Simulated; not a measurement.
# GeH₂ (triplet): one geometry, many settings at a displaced geometry (v1)

Aim: run GeH₂ (triplet) at one geometry under a spread of methods and options, and see what each costs and gives.

Method: the settings change from run to run; program: unnamed code, Gaussian basis.

28 further runs of the same task are left out: 2 for a mislabelled method, 10 that didn't finish, 16 set aside as unsound or not needed.

## (1) The geometry

The geometry is a PBE0/def2-TZVP stationary point (not a proven minimum) with its atoms shifted at random (size 0.040 Å). No spin-orbit coupling is included. The filled d shell of Ge may be among the frozen orbitals whatever the setting's name suggests; the logs give the count.

3 atoms, charge 0, spin multiplicity 3.

Atoms are counted from 1 here; the program's logs count them from 0.

Bond lengths: Ge1–H2 1.542 Å, Ge1–H3 1.518 Å. Angles: H2–Ge1–H3 118.3°.

## (2) MP2 on UHF/def2-SVP

File in.yaml:

```yaml
crystal:
  periodic: [false, false, false]
  atoms:
    - {symbol: Ge, position_ang: [-0.000625, -0.021152, 0.000876]}
    - {symbol: H, position_ang: [-0.001458, 0.732525, -1.344678]}
    - {symbol: H, position_ang: [0.046506, 0.791835, 1.281511]}
basis:
  gaussian: {orbitals: def2-SVP, fitting: {mean_field: def2-universal-jkfit}}
magnetization: {spin_polarized: true, initial_magnetization: 2}
correlation: {method: mp2, electrons: outside_noble_gas}
accuracy: high
scf: {lower_state_search: full}
```

Started as:

```
dft run in.yaml --threads 1 --pin off --events-out ev --progress --plain --max-ram 2393MiB
```

The log of the run:

```text
Functional definition: HF
  name "HF"
  cite "Fock, Z. Phys. 61, 126 (1930) doi:10.1007/BF01340294"
  parent pbe
  exchange = exact_x
  correlation = 0
302 factors; integrals over basis functions are off by at most 3.8e-1 eV
mean field evaluation 1: about -56495.6301 eV, gradient 6.4e0 eV
mean field evaluation 2: about -56496.1074 eV, gradient 2.5e0 eV
mean field evaluation 4: about -56496.2075 eV, gradient 4.4e-1 eV
mean field evaluation 8: about -56496.2136 eV, gradient 3.0e-8 eV
mean field evaluation 16: about -56490.8189 eV, gradient 4.0e-1 eV
mean field evaluation 32: about -56496.1762 eV, gradient 1.1e0 eV
mean field -56496.21359569 eV, -2076.1975551327 hartree, gradient 3.0e-8 eV, S^2 2.005214; 2 other end points of the search recorded, 0 dependent functions left out
14 core orbitals not correlated: weight in the atoms' cores, before any rotation towards them, 0.999 or more for the frozen orbitals, at most 0.000 for the correlated occupied ones
reference -56496.21359569 eV, -2076.1975551327 hartree; 4, 2 occupied and 24, 26 virtual orbitals, 302 factors
second order -1.89265974 eV of doubles, -0.00000000 eV of singles
Total energy: -56498.10625543 eV, -2076.2671090954 hartree
```

Run time: 0.42 s. Hardware: 1 thread of Intel Xeon Platinum 8375C at 2.90GHz, shared host.

From the report: ⟨S²⟩ of the determinant 2.005 (pure triplet: 2.00).

## (3) CCSD on ROHF/cc-pVDZ

File in.yaml:

```yaml
crystal:
  periodic: [false, false, false]
  atoms:
    - {symbol: Ge, position_ang: [-0.000625, -0.021152, 0.000876]}
    - {symbol: H, position_ang: [-0.001458, 0.732525, -1.344678]}
    - {symbol: H, position_ang: [0.046506, 0.791835, 1.281511]}
basis:
  gaussian: {orbitals: cc-pVDZ}
magnetization: {spin_polarized: false, initial_magnetization: 2}
correlation: {method: ccsd, electrons: valence, diis_vectors: 12}
output: {forces: true}
```

Same command.

The log of the run, shortened:

```text
Functional definition: HF
  name "HF"
  cite "Fock, Z. Phys. 61, 126 (1930) doi:10.1007/BF01340294"
  parent pbe
[...]
413 factors; integrals over basis functions are off by at most 1.2e-3 eV
[...]
mean field -56502.45293146 eV, -2076.4268464930 hartree, gradient 2.2e-6 eV, S^2 2.000000; 0 other end points of the search recorded, 0 dependent functions left out
9 core orbitals not correlated: weight in the atoms' cores, before any rotation towards them, 1.000 or more for the frozen orbitals, at most 0.000 for the correlated occupied ones
reference -56502.45293146 eV, -2076.4268464930 hartree; 9, 7 occupied and 19, 21 virtual orbitals, 413 factors
second order -2.38500805 eV of doubles, -0.03970081 eV of singles
cycle   1  -2.80777308 eV  change   -3.8e-1 eV  update   5.2e-2
[...]
cycle  11  -2.98515172 eV  change   -7.6e-9 eV  update   1.2e-6
[...]
Total energy: -56505.43808318 eV, -2076.5365487954 hartree
Atom 0 at    -0.000625    -0.021152     0.000876 Å, force    -0.009590    -0.103389    -0.367419 eV/Å
Atom 1 at    -0.001458     0.732525    -1.344678 Å, force    -0.001581    -0.062910     0.018415 eV/Å
Atom 2 at     0.046506     0.791835     1.281511 Å, force     0.011171     0.166299     0.349005 eV/Å
Dipole moment:    -0.000369    -0.015624     0.005919 e Å
```

Run time: 1.5 s. Hardware: 1 thread of Intel Xeon Platinum 8375C at 2.90GHz, shared host.

From the report: correlation -2.9852 eV; T1 0.012; largest double amplitude 0.05.

## (4) MP2 on UHF/cc-pVDZ

File in.yaml:

```yaml
crystal:
  periodic: [false, false, false]
  atoms:
    - {symbol: Ge, position_ang: [-0.000625, -0.021152, 0.000876]}
    - {symbol: H, position_ang: [-0.001458, 0.732525, -1.344678]}
    - {symbol: H, position_ang: [0.046506, 0.791835, 1.281511]}
basis:
  gaussian: {orbitals: cc-pVDZ}
magnetization: {spin_polarized: true, initial_magnetization: 2}
correlation: {method: mp2, electrons: all}
scf: {lower_state_search: off}
```

Same command.

The log of the run:

```text
Functional definition: HF
  name "HF"
  cite "Fock, Z. Phys. 61, 126 (1930) doi:10.1007/BF01340294"
  parent pbe
  exchange = exact_x
  correlation = 0
these checks for a lower state are left out or cut short: stability, starts, cluster_reference, orbital_swaps, neighbouring_geometries, increment
413 factors; integrals over basis functions are off by at most 1.2e-3 eV
mean field evaluation 1: about -56501.9264 eV, gradient 6.2e0 eV
mean field evaluation 2: about -56501.9284 eV, gradient 6.2e0 eV
mean field evaluation 4: about -56502.4974 eV, gradient 6.8e-1 eV
mean field evaluation 8: about -56502.5107 eV, gradient 3.6e-3 eV
mean field -56502.51070945 eV, -2076.4289697949 hartree, gradient 8.2e-6 eV, S^2 2.005126; 0 other end points of the search recorded, 0 dependent functions left out
reference -56502.51070945 eV, -2076.4289697949 hartree; 18, 16 occupied and 19, 21 virtual orbitals, 413 factors
second order -2.61766316 eV of doubles, -0.00000000 eV of singles
Total energy: -56505.12837261 eV, -2076.5251671419 hartree
Checks for a lower state left out: stability, starts, cluster_reference, orbital_swaps, neighbouring_geometries, increment
```

Run time: 0.33 s. Hardware: 1 thread of Intel Xeon Platinum 8375C at 2.90GHz, shared host.

From the report: ⟨S²⟩ of the determinant 2.005 (pure triplet: 2.00).

## (5) CCSD(T)/cc-pVDZ

Changes to in.yaml since step 4:

```diff
@@ -7,5 +7,5 @@
 basis:
-  gaussian: {orbitals: cc-pVDZ}
+  gaussian: {orbitals: cc-pVDZ, point_charges: [{charge: -0.50, position_ang: [3.187, 0.808, -0.035]}]}
 magnetization: {spin_polarized: true, initial_magnetization: 2}
-correlation: {method: mp2, electrons: all}
-scf: {lower_state_search: off}
+hamiltonian: {xc: {name: PBE0}}
+correlation: {method: ccsd_t, electrons: outside_noble_gas}
```

Same command.

The log of the run, shortened:

```text
Functional definition: PBE0
  name "PBE0"
  cite "Adamo & Barone, J. Chem. Phys. 110, 6158 (1999) doi:10.1063/1.478522"
  cite "Perdew, Burke & Ernzerhof, Phys. Rev. Lett. 77, 3865 (1996) doi:10.1103/PhysRevLett.77.3865"
  parent pbe
[...]
413 factors; integrals over basis functions are off by at most 1.2e-3 eV
[...]
mean field -56540.10449985 eV, -2077.8105161103 hartree, gradient 3.5e-6 eV, S^2 2.001945; 0 other end points of the search recorded, 0 dependent functions left out
14 core orbitals not correlated: weight in the atoms' cores, before any rotation towards them, 0.999 or more for the frozen orbitals, at most 0.000 for the correlated occupied ones
reference -56502.22471507 eV, -2076.4184596955 hartree; 4, 2 occupied and 19, 21 virtual orbitals, 413 factors
second order -1.98470417 eV of doubles, -0.11196492 eV of singles
cycle   1  -2.47038025 eV  change   -3.8e-1 eV  update   4.4e-2
[...]
cycle   9  -2.60379109 eV  change    3.0e-6 eV  update   4.7e-6
perturbative correction -0.05051741 eV, -0.0018564807 hartree
Total energy: -56504.87902357 eV, -2076.5160037337 hartree
```

It took 0.99 s on 1 thread of Intel Xeon Platinum 8375C at 2.90GHz, shared host.

From the report: ⟨S²⟩ of the determinant 2.002 (pure triplet: 2.00); correlation -2.6543 eV; T1 0.020; largest double amplitude 0.05. The orbitals are Kohn-Sham ones, so correlation energy and T1 don't compare with those on Hartree-Fock orbitals.

## (6) CISD/cc-pVTZ

File in.yaml:

```yaml
crystal:
  periodic: [false, false, false]
  atoms:
    - {symbol: Ge, position_ang: [-0.000625, -0.021152, 0.000876]}
    - {symbol: H, position_ang: [-0.001458, 0.732525, -1.344678]}
    - {symbol: H, position_ang: [0.046506, 0.791835, 1.281511]}
basis:
  gaussian: {orbitals: cc-pVTZ, point_charges: [{charge: -0.50, position_ang: [4.375, 0.695, 0.488]}]}
magnetization: {spin_polarized: false, initial_magnetization: 2}
correlation: {active_space: {ras: {orbitals: [2, 2, 53], electrons: 6, max_holes: 2, max_particles: 2}, fixed_orbitals: true}}
```

Same command.

The log of the run:

```text
Functional definition: HF
  name "HF"
  cite "Fock, Z. Phys. 61, 126 (1930) doi:10.1007/BF01340294"
  parent pbe
  exchange = exact_x
  correlation = 0
433 factors; integrals over basis functions are off by at most 6.1e-4 eV
mean field evaluation 1: about -56503.7391 eV, gradient 7.7e0 eV
mean field evaluation 2: about -56503.7396 eV, gradient 7.7e0 eV
mean field evaluation 4: about -56504.4077 eV, gradient 1.5e0 eV
mean field evaluation 8: about -56504.4205 eV, gradient 1.2e-3 eV
mean field -56504.42053272 eV, -2076.4991545056 hartree, gradient 2.0e-6 eV, S^2 2.000000; 0 other end points of the search recorded, 0 dependent functions left out
reference -56504.42053272 eV, -2076.4991545056 hartree; 18, 16 occupied and 53, 55 virtual orbitals, 433 factors
state -56507.30207556 eV, -2076.6050492519 hartree
Total energy: -56507.30207556 eV, -2076.6050492519 hartree
```

Run time: 1.8 s. Hardware: 1 thread of Intel Xeon Platinum 8375C at 2.90GHz, shared host.

From the report: 111,263 determinants.

## (7) CCSD on ROHF/def2-SVP

File in.yaml:

```yaml
crystal:
  periodic: [false, false, false]
  atoms:
    - {symbol: Ge, position_ang: [-0.000625, -0.021152, 0.000876]}
    - {symbol: H, position_ang: [-0.001458, 0.732525, -1.344678]}
    - {symbol: H, position_ang: [0.046506, 0.791835, 1.281511]}
basis:
  gaussian: {orbitals: def2-SVP}
magnetization: {spin_polarized: false, initial_magnetization: 2}
correlation: {method: ccsd, electrons: outside_noble_gas, diis_vectors: 12}
```

Same command.

The log of the run, shortened:

```text
Functional definition: HF
  name "HF"
  cite "Fock, Z. Phys. 61, 126 (1930) doi:10.1007/BF01340294"
  parent pbe
[...]
420 factors; integrals over basis functions are off by at most 1.4e-3 eV
[...]
mean field -56496.15513233 eV, -2076.1954066436 hartree, gradient 1.4e-6 eV, S^2 2.000000; 0 other end points of the search recorded, 0 dependent functions left out
14 core orbitals not correlated: weight in the atoms' cores, before any rotation towards them, 1.000 or more for the frozen orbitals, at most 0.000 for the correlated occupied ones
reference -56496.15513233 eV, -2076.1954066436 hartree; 4, 2 occupied and 24, 26 virtual orbitals, 420 factors
second order -1.91205715 eV of doubles, -0.03008497 eV of singles
cycle   1  -2.33647575 eV  change   -3.9e-1 eV  update   4.9e-2
[...]
cycle   9  -2.49652618 eV  change    4.9e-7 eV  update   5.6e-6
Total energy: -56498.65165850 eV, -2076.2871522885 hartree
```

It took 0.6 s on 1 thread of Intel Xeon Platinum 8375C at 2.90GHz, shared host.

From the report: correlation -2.4965 eV; T1 0.018; largest double amplitude 0.05.

## (8) BCCD(T) on UHF/6-31G

File in.yaml:

```yaml
crystal:
  periodic: [false, false, false]
  atoms:
    - {symbol: Ge, position_ang: [-0.000625, -0.021152, 0.000876]}
    - {symbol: H, position_ang: [-0.001458, 0.732525, -1.344678]}
    - {symbol: H, position_ang: [0.046506, 0.791835, 1.281511]}
basis:
  gaussian: {orbitals: 6-31G}
magnetization: {spin_polarized: true, initial_magnetization: 2}
correlation: {method: bccd_t, electrons: valence}
output: {forces: true}
```

The command is unchanged.

The log of the run, shortened:

```text
Functional definition: HF
  name "HF"
  cite "Fock, Z. Phys. 61, 126 (1930) doi:10.1007/BF01340294"
  parent pbe
[...]
314 factors; integrals over basis functions are off by at most 5.9e-4 eV
[...]
mean field -56493.91123574 eV, -2076.1129449652 hartree, gradient 6.6e-6 eV, S^2 2.003697; 0 other end points of the search recorded, 0 dependent functions left out
9 core orbitals not correlated: weight in the atoms' cores, before any rotation towards them, 1.000 or more for the frozen orbitals, at most 0.000 for the correlated occupied ones
reference -56493.91123574 eV, -2076.1129449652 hartree; 9, 7 occupied and 15, 17 virtual orbitals, 314 factors
second order -5.22615447 eV of doubles, -0.00000000 eV of singles
cycle   1  -5.05450864 eV  change    1.7e-1 eV  update   5.2e-2
[...]
cycle  11  -5.27839674 eV  change   -1.6e-7 eV  update   1.4e-6
perturbative correction -0.06355769 eV, -0.0023357019 hartree
[...]
Total energy: -56499.25319017 eV, -2076.3092581695 hartree
Atom 0 at    -0.000625    -0.021152     0.000876 Å, force    -0.017529    -0.379415    -0.343607 eV/Å
Atom 1 at    -0.001458     0.732525    -1.344678 Å, force    -0.002074     0.073139    -0.243931 eV/Å
Atom 2 at     0.046506     0.791835     1.281511 Å, force     0.019603     0.306276     0.587539 eV/Å
Dipole moment:    -0.000431    -0.018627     0.007592 e Å
```

It took 1.6 s on 1 thread of Intel Xeon Platinum 8375C at 2.90GHz, shared host.

From the report: ⟨S²⟩ of the determinant 2.004 (pure triplet: 2.00); correlation -5.3420 eV; largest double amplitude 0.05.

## (9) CISD/STO-3G

File in.yaml:

```yaml
crystal:
  periodic: [false, false, false]
  atoms:
    - {symbol: Ge, position_ang: [-0.000625, -0.021152, 0.000876]}
    - {symbol: H, position_ang: [-0.001458, 0.732525, -1.344678]}
    - {symbol: H, position_ang: [0.046506, 0.791835, 1.281511]}
basis:
  gaussian: {orbitals: STO-3G}
magnetization: {spin_polarized: false, initial_magnetization: 2}
correlation: {active_space: {ras: {orbitals: [7, 2, 2], electrons: 16, max_holes: 2, max_particles: 2}, fixed_orbitals: true}}
output: {forces: true}
```

Same command.

The log of the run, shortened:

```text
Functional definition: HF
  name "HF"
  cite "Fock, Z. Phys. 61, 126 (1930) doi:10.1007/BF01340294"
  parent pbe
[...]
200 factors; integrals over basis functions are off by at most 1.1e-5 eV
[...]
mean field -55859.89629287 eV, -2052.8133255654 hartree, gradient 8.2e-7 eV, S^2 2.000000; 0 other end points of the search recorded, 0 dependent functions left out
reference -55859.89629287 eV, -2052.8133255654 hartree; 18, 16 occupied and 2, 4 virtual orbitals, 200 factors
state -55860.91527876 eV, -2052.8507726061 hartree
[...]
Total energy: -55860.91527876 eV, -2052.8507726061 hartree
Atom 0 at    -0.000625    -0.021152     0.000876 Å, force     0.042814     1.591980    -0.306720 eV/Å
Atom 1 at    -0.001458     0.732525    -1.344678 Å, force     0.002546    -0.835493     1.583898 eV/Å
Atom 2 at     0.046506     0.791835     1.281511 Å, force    -0.045359    -0.756487    -1.277178 eV/Å
Dipole moment:    -0.003659    -0.123571     0.004737 e Å
```

It took 0.27 s on 1 thread of Intel Xeon Platinum 8375C at 2.90GHz, shared host.

From the report: 1,088 determinants.

## (10) CCSD on ROHF/STO-3G

File in.yaml:

```yaml
crystal:
  periodic: [false, false, false]
  atoms:
    - {symbol: Ge, position_ang: [-0.000625, -0.021152, 0.000876]}
    - {symbol: H, position_ang: [-0.001458, 0.732525, -1.344678]}
    - {symbol: H, position_ang: [0.046506, 0.791835, 1.281511]}
basis:
  gaussian: {orbitals: STO-3G, fitting: {mean_field: def2-universal-jkfit}}
magnetization: {spin_polarized: false, initial_magnetization: 2}
correlation: {method: ccsd, electrons: outside_noble_gas}
```

Same command.

The log of the run, shortened:

```text
Functional definition: HF
  name "HF"
  cite "Fock, Z. Phys. 61, 126 (1930) doi:10.1007/BF01340294"
  parent pbe
[...]
302 factors; integrals over basis functions are off by at most 1.6e-2 eV
[...]
mean field -55859.91062324 eV, -2052.8138521966 hartree, gradient 1.2e-6 eV, S^2 2.000000; 0 other end points of the search recorded, 0 dependent functions left out
[...]
14 core orbitals not correlated, not the lowest: weight in the atoms' cores, before any rotation towards them, 0.903 or more for the frozen orbitals, at most 0.160 for the correlated occupied ones
reference -55859.91062324 eV, -2052.8138521966 hartree; 4, 2 occupied and 2, 4 virtual orbitals, 302 factors
second order -0.58925669 eV of doubles, -0.00769763 eV of singles
cycle   1  -0.82349245 eV  change   -2.3e-1 eV  update   4.4e-2
[...]
cycle  10  -0.97734039 eV  change    6.8e-7 eV  update   4.1e-7
Total energy: -55860.88796362 eV, -2052.8497687933 hartree
```

It took 0.18 s on 1 thread of Intel Xeon Platinum 8375C at 2.90GHz, shared host.

From the report: correlation -0.9773 eV; T1 0.011; largest double amplitude 0.06.

## (11) All runs side by side

| level | correlated | functions | energy (eV) | time |
| --- | --- | --- | --- | --- |
| MP2 on UHF/def2-SVP | outside noble gas | 42 | -56498.1063 | 0.42 s |
| CCSD on ROHF/cc-pVDZ | valence | 37 | -56505.4381 | 1.5 s |
| MP2 on UHF/cc-pVDZ | all | 37 | -56505.1284 | 0.33 s |
| CCSD(T)/cc-pVDZ (beside a point charge, on PBE0 orbitals) | outside noble gas | 37 | -56504.8790 | 0.99 s |
| CISD/cc-pVTZ (beside a point charge) | outside noble gas | 71 | -56507.3021 | 1.8 s |
| CCSD on ROHF/def2-SVP | outside noble gas | 42 | -56498.6517 | 0.6 s |
| BCCD(T) on UHF/6-31G | valence | 33 | -56499.2532 | 1.6 s |
| CISD/STO-3G | valence | 20 | -55860.9153 | 0.27 s |
| CCSD on ROHF/STO-3G | outside noble gas | 20 | -55860.8880 | 0.18 s |

## (12) Summary of results

```
quantity                                        value
    runs                                            9
quickest                  CCSD on ROHF/STO-3G, 0.18 s
 slowest  CISD/cc-pVTZ (beside a point charge), 1.8 s
```

**Reading.** Total energies in different bases, with other cores or another treatment of relativity can't be set against each other. CISD/cc-pVTZ (beside a point charge) took 10 times as long as CCSD on ROHF/STO-3G; the jobs differ in more than the method.
